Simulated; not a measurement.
CaBr: the effect of target pressure

Crystal: CaBr.

```
CELL_PARAMETERS angstrom
3.91702 0.00000 0.00000
-1.95851 3.39224 0.00000
0.00000 0.00000 4.34103
ATOMIC_POSITIONS crystal
Br 0.33333 0.66667 0.50000
Ca 0.00000 0.00000 0.00000
```

The cell comes from a database or a generator and needn't be the stable form of this composition.

Alike in all runs:

| Property | Result |
| --- | --- |
| Program | unnamed code |
| Task | relaxation of cell and atoms |
| Functional | PBE |
| Potentials or basis | built-in PAW |
| Cutoff | 420 eV (not typed: the program's choice for these potentials) |
| k mesh | 8 × 8 × 6 |
| Occupations | fermi-dirac, width 0.05 eV |
| Spin | no spin polarisation |

Each run relaxes the cell or the atoms first.

```csv
target pressure,relaxed volume (Å³/atom)
0 GPa,29.06
2 GPa,26.98
5 GPa,24.92
10 GPa,?
20 GPa,20.13
30 GPa,18.52
```

What does the run with target pressure 10 GPa give?

Relaxed volume 22.71 Å³/atom.

Worked out: In Murnaghan's law V^(-B') rises as a straight line in P. The other rows fit best with B' = 4.0, V0 = 29.04 Å³/atom and B0 = 24 GPa, which gives 22.70 Å³/atom at 10 GPa, against the run's 22.71.

Caveats: the plane-wave basis is chosen anew once the cell has moved, so the energies of steps on either side of that aren't comparable; an odd number of electrons without spin polarisation forces a metal; a magnetic or distorted state may lie lower; the volume moved by over 15 % (some runs).

Run times: 6 timed runs behind this (PBE cell relaxation; inputs of 2 atoms) needed 6.2 to 13 s of wall time each (median 9.2 s), on 2 threads of Intel Xeon Platinum 8259CL (Skylake/Cascade Lake). Launch command: `dft run input.yaml --threads 2 --pin off --max-ram 5632MiB --backend cpu --events-out ev --progress --plain --runs-dir out`. The hosts were shared, so the times are rough. The program was a development build.
